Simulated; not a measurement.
# BaO: response to strain

Aim: deform BaO (equal xy, yz and zx engineering shear strains of -2 %) and compute stress, forces and field gradients with LAPW, PAW and all-electron datasets made for the crystal.

Program: an electronic-structure code. Level of theory: DFT LDA, scalar-relativistic. These are calculated values, not measurements.

## 1. The structure to begin with

Symmetry: Fm-3m, No. 225, cubic system. The conventional cell has a = 5.500 Å, b = 5.500 Å, c = 5.500 Å, α = 90.00°, β = 90.00°, γ = 90.00°. Ba (site symmetry m-3m) has 6 O at 2.75 Å as nearest neighbours. Around O (site symmetry m-3m) lie 6 Ba at 2.75 Å.

Coordinates:

```
CELL_PARAMETERS angstrom
0.00000 2.75000 2.75000
2.75000 0.00000 2.75000
2.75000 2.75000 0.00000
ATOMIC_POSITIONS crystal
Ba 0.00000 0.00000 0.00000
O 0.50000 0.50000 0.50000
```

Atoms are numbered in the order of the input: Ba1, O2.

## 2. The deformed structure

Space group Fm-3m before, R-3m after.

## 3. All-electron LAPW

input.yaml

```yaml
crystal:
  lattice:
    - [-0.055, 2.7225, 2.7225]
    - [2.7225, -0.055, 2.7225]
    - [2.7225, 2.7225, -0.055]
  atoms:
    - { symbol: Ba, position: [0.0, 0.0, 0.0] }
    - { symbol: O, position: [0.5, 0.5, 0.5] }
kpoints:
  mp_grid: { grid: [9, 9, 9] }
  band_path:
    path:
      - [0.0, 0.0, 0.0]
      - [0.5, 0.5, 0.5]
      - [0.2551801333, 0.5, 0.7448198667]
      - [-0.2551801333, 0.2551801333, 0.5]
      - [0.0, 0.0, 0.5]
      - [0.0, 0.0, 0.0]
      - [-0.3775900666, 0.0, 0.3775900666]
      - [0.0, 0.3775900666, 0.6224099334]
      - [0.0, 0.5, 0.5]
    npoints: 5
scf:
  occupations: { method: fermi_dirac, width: 0.02 }
hamiltonian:
  xc: lda
  pseudopotentials: { kind: all_electron, lapw: { basis_error: 0.001 } }
output:
  forces: true
  stress: true
  eigenvalues: true
```

Launch:

```console
> dft run input.yaml --threads 1 --pin off --max-ram 3072MiB --backend cpu --events-out ev --progress --plain --runs-dir out
```

Output, shortened:

```text
LAPW: plane waves up to 7.200 Å⁻¹, error target 1.0e-3 eV per atom; small_component_spin mean_spin; O in spheres of 1.298 Å, 6 of its electrons in bands, Dirac shells []; Ba in spheres of 1.452 Å, 28 of its electrons in bands, Dirac shells []
[...]
Pseudopotentials: kind: all_electron
Pseudopotential: Ba, LAPW, valence charge 28, Koelling and Harmon's equation, gaussian nucleus
Pseudopotential: O, LAPW, valence charge 6, Koelling and Harmon's equation, gaussian nucleus
Functional definition: SPW92
[...]
Crystal: 2 atoms, lattice volume = 41.581 Å³
Basis set: ecut = 197.50008476831556 eV, 271 PW (Γ), exchange–correlation at level 2
Bands: 21, of which v1, the nominal top of the filled ones, is band 17 counted from 1 (16 counted from 0)
Symmetry: 12 space group operations
Space group: R-3m (ITA 166), of the structure as read, at distance tolerance 3.5e-5 Å
k-points: 85 of 729
[...]
SCF iter   1: F=—  HF=-223243.955725 eV  |F-HF|=—  |Δ(HF+E_count)|=         —  Δρ=6.30e-2  dr2=2.90e0  ethr=8.52e-3  ⟨swp⟩=2.0  Hψ=12118  notcnv=0
[...]
the basis was enlarged: its passes take 104.7 KiB over the memory plan, 1 of 1 planned eigensolver slots
[...]
SCF iter   9: F=-223241.502836 eV  HF=-223241.502836 eV  |F-HF|=3.20e-10  |Δ(HF+E_count)|=   4.25e-8  Δρ=7.23e-7  dr2=2.61e-10  ethr=1.91e-10  ⟨swp⟩=3.0  Hψ=5905  notcnv=0
[...]
NSCF: frozen V_eff on 41 k-points
SCF converged after 9 iterations
Free energy (F): -223241.502836 eV
[...]
E sigma→0 (E₀):  -223241.502836 eV
Fermi energy:    12.225209 eV
[...]
--- Forces (eV/Å), atoms counted from 1 ---
  atom   1  Ba    -0.00000000     0.00000000    -0.00000000
  atom   2  O     -0.00000000    -0.00000000    -0.00000000
[...]
--- Stress (GPa, compression-positive) ---
       -2.874748       0.674383       0.674383
        0.674383      -2.874748       0.674383
        0.674383       0.674383      -2.874748
  P = ⅓ Tr σ = -2.8747 GPa (-28.747 kbar)
--- Band table (eV; the first three rows and the last of 85) ---
  k-point 0: bands = ["-223.1819", "-160.5709", "-160.5647", "-160.5647", "-69.7124", "-69.7082", "-69.7082", "-69.6974", "-69.6974", "-14.4539", "-3.4731", "1.1242", "1.1242", "1.1815", "10.7659", "10.7659", "10.7919", "14.7427", "15.8319", "15.8319", "16.2373"]
[...]
```

Wall time 12 s (1 thread of Intel Xeon Platinum 8488C (Sapphire Rapids), shared host); peak memory 0.39 GiB.

Read from it: pressure -2.87 GPa; gap 1.83 eV, direct at F.

## 4. PAW on the default files

input.yaml

```yaml
crystal:
  lattice:
    - [-0.055, 2.7225, 2.7225]
    - [2.7225, -0.055, 2.7225]
    - [2.7225, 2.7225, -0.055]
  atoms:
    - { symbol: Ba, position: [0.0, 0.0, 0.0] }
    - { symbol: O, position: [0.5, 0.5, 0.5] }
kpoints:
  mp_grid: { grid: [9, 9, 9] }
scf:
  occupations: { method: fermi_dirac, width: 0.02 }
hamiltonian:
  xc: lda
  pseudopotentials: { kind: paw }
output:
  forces: true
  stress: true
  eigenvalues: true
  efg: { contact_densities: true }
```

Launch:

```console
> dft run input.yaml --threads 1 --pin off --max-ram 3072MiB --backend cpu --events-out ev --progress --plain --runs-dir out
```

Output, shortened:

```text
Ba: output.efg is read without spin–orbit coupling, which moves field gradients at and beside such atoms by some per cent and up to a factor of two; PAW files take it under magnetization.noncollinear and magnetization.spin_orbit
[...]
Pseudopotentials: kind: paw
Pseudopotential: Ba, paw, valence charge 10, recommended cutoff 420 eV (normal)
Pseudopotential: O, paw, valence charge 6, recommended cutoff 420 eV (normal)
[... 1 set-up line as earlier in the session ...]
[...]
Crystal: 2 atoms, lattice volume = 41.581 Å³
Basis set: ecut = 420 eV, 845 PW (Γ)
Bands: 12, of which v1, the nominal top of the filled ones, is band 8 counted from 1 (7 counted from 0)
[... 2 set-up lines as earlier in the session ...]
k-points: 85 of 729
[...]
Fermi energy:    9.417232 eV
[...]
--- Forces (eV/Å), atoms counted from 1 ---
  atom   1  Ba     0.00000000     0.00000000     0.00000000
  atom   2  O      0.00000000     0.00000000     0.00000000
[...]
--- Stress (GPa, compression-positive) ---
       -2.892191       0.675775       0.675775
        0.675775      -2.892191       0.675775
        0.675775       0.675775      -2.892191
  P = ⅓ Tr σ = -2.8922 GPa (-28.922 kbar)
--- PAW observables at the nuclei: V_zz in 10²¹ V/m², potentials from the cell's mean, atoms counted from 1 ---
  atom   1  Ba V_zz =    +2.838977   η = 0.0000   by run symmetry: allowed
            electrostatic potential = -9626.557647 V   contact ρ = 2057499.255124 e/Å³
  atom   2  O  V_zz =    -0.068539   η = 0.0000   by run symmetry: allowed
            electrostatic potential = -627.404779 V   contact ρ = 2126.084765 e/Å³
--- Band table (eV; the first three rows and the last of 85) ---
  k-point 0: bands = ["-17.2627", "-6.2823", "-1.6840", "-1.6840", "-1.6272", "7.9567", "7.9567", "7.9835", "11.9331", "13.0245", "13.0245", "13.4297"]
[...]
```

It took 3.2 s on 1 thread of Intel Xeon Platinum 8488C (Sapphire Rapids), shared host; peak memory 0.44 GiB.

Result: pressure -2.89 GPa; gap on the k mesh 1.91 eV (an odd mesh misses the zone boundary); Vzz Ba1 2.84 (η = 0.00), O2 -0.07 (η = 0.00) (10²¹ V/m²).

## 5. Datasets made for this crystal

Changes to input.yaml since step 4:

```diff
@@ -14,3 +14,3 @@
   xc: lda
-  pseudopotentials: { kind: paw }
+  pseudopotentials: { kind: all_electron, datasets: crystal }
 output:
```

Launch:

```console
> dft run input.yaml --threads 1 --pin off --max-ram 3072MiB --backend cpu --events-out ev --progress --plain --runs-dir out
```

Output, shortened:

```text
[...]
Ba: output.efg is read without spin–orbit coupling, which moves field gradients at and beside such atoms by some per cent and up to a factor of two; PAW files take it under magnetization.noncollinear and magnetization.spin_orbit
[...]
[... 1 set-up line as earlier in the session ...]
Pseudopotential: Ba, paw, valence charge 10, recommended cutoff 320 eV (normal), Koelling and Harmon's equation, gaussian nucleus
Pseudopotential: O, paw, valence charge 6, recommended cutoff 320 eV (normal), Koelling and Harmon's equation, gaussian nucleus
[... 1 set-up line as earlier in the session ...]
[...]
Crystal: 2 atoms, lattice volume = 41.581 Å³
Basis set: ecut = 320 eV, 537 PW (Γ)
Bands: 12, of which v1, the nominal top of the filled ones, is band 8 counted from 1 (7 counted from 0)
[... 2 set-up lines as earlier in the session ...]
k-points: 85 of 729
[...]
--- Forces (eV/Å), atoms counted from 1 ---
  atom   1  Ba     0.00000000     0.00000000     0.00000000
  atom   2  O     -0.00000000     0.00000000    -0.00000000
[...]
--- Stress (GPa, compression-positive) ---
       -2.877813       0.674364       0.674364
        0.674364      -2.877813       0.674364
        0.674364       0.674364      -2.877813
  P = ⅓ Tr σ = -2.8778 GPa (-28.778 kbar)
--- PAW observables at the nuclei: V_zz in 10²¹ V/m², potentials from the cell's mean, atoms counted from 1 ---
  atom   1  Ba V_zz =    +2.873745   η = 0.0000   by run symmetry: allowed
            electrostatic potential = -9621.527869 V   contact ρ = 2057084.752795 e/Å³
  atom   2  O  V_zz =    -0.066581   η = 0.0000   by run symmetry: allowed
            electrostatic potential = -625.406143 V   contact ρ = 2126.602448 e/Å³
--- Band table (eV; the first three rows and the last of 85) ---
  k-point 0: bands = ["-14.4539", "-3.4730", "1.1242", "1.1242", "1.1815", "10.7659", "10.7659", "10.7920", "14.7427", "15.8319"]
[...]
```

Run time: 10 s. Hardware: 1 thread of Intel Xeon Platinum 8488C (Sapphire Rapids), shared host; peak memory 0.57 GiB.

Result: pressure -2.88 GPa; gap on the k mesh 1.91 eV (an odd mesh misses the zone boundary); Vzz Ba1 2.87 (η = 0.00), O2 -0.07 (η = 0.00) (10²¹ V/m²).

## 6. Stress and forces compared

Stress (GPa, compression positive):

| method | xx | yy | zz | yz | xz | xy |
| --- | --- | --- | --- | --- | --- | --- |
| LAPW | -2.87 | -2.87 | -2.87 | 0.67 | 0.67 | 0.67 |
| PAW | -2.89 | -2.89 | -2.89 | 0.68 | 0.68 | 0.68 |
| crystal datasets | -2.88 | -2.88 | -2.88 | 0.67 | 0.67 | 0.67 |

```
          method  pressure (GPa)  gap on the k mesh (eV)  Vzz Ba1 (10²¹ V/m²)  Vzz O2 (10²¹ V/m²)  SCF cycles, all passes
            LAPW           -2.87                    1.91                    –                   –                       9
             PAW           -2.89                    1.91                 2.84               -0.07                       6
crystal datasets           -2.88                    1.91                 2.87               -0.07                      11
```

## 7. Outcome

| quantity | value |
| --- | --- |
| pressure | LAPW -2.87, PAW -2.89, crystal datasets -2.88 GPa |
| largest shear or deviatoric stress (LAPW) | 0.67 GPa |

**Reading.** The largest part of the stress beyond the pressure is 0.67 GPa in size; the atoms are carried along and not relaxed. No run of the undeformed cell stands beside it, so the pressure holds what the given cell had before the change. PAW: stress within 0.02 GPa of LAPW. Crystal datasets: stress within 0.01 GPa of LAPW. Spin-orbit coupling is left out, though the cell holds Ba; in elements this heavy it can shift bands and gaps by tenths of an eV.

These are semilocal Kohn-Sham gaps, which aren't the measured quantity. Such gaps usually fall short of the measured ones.
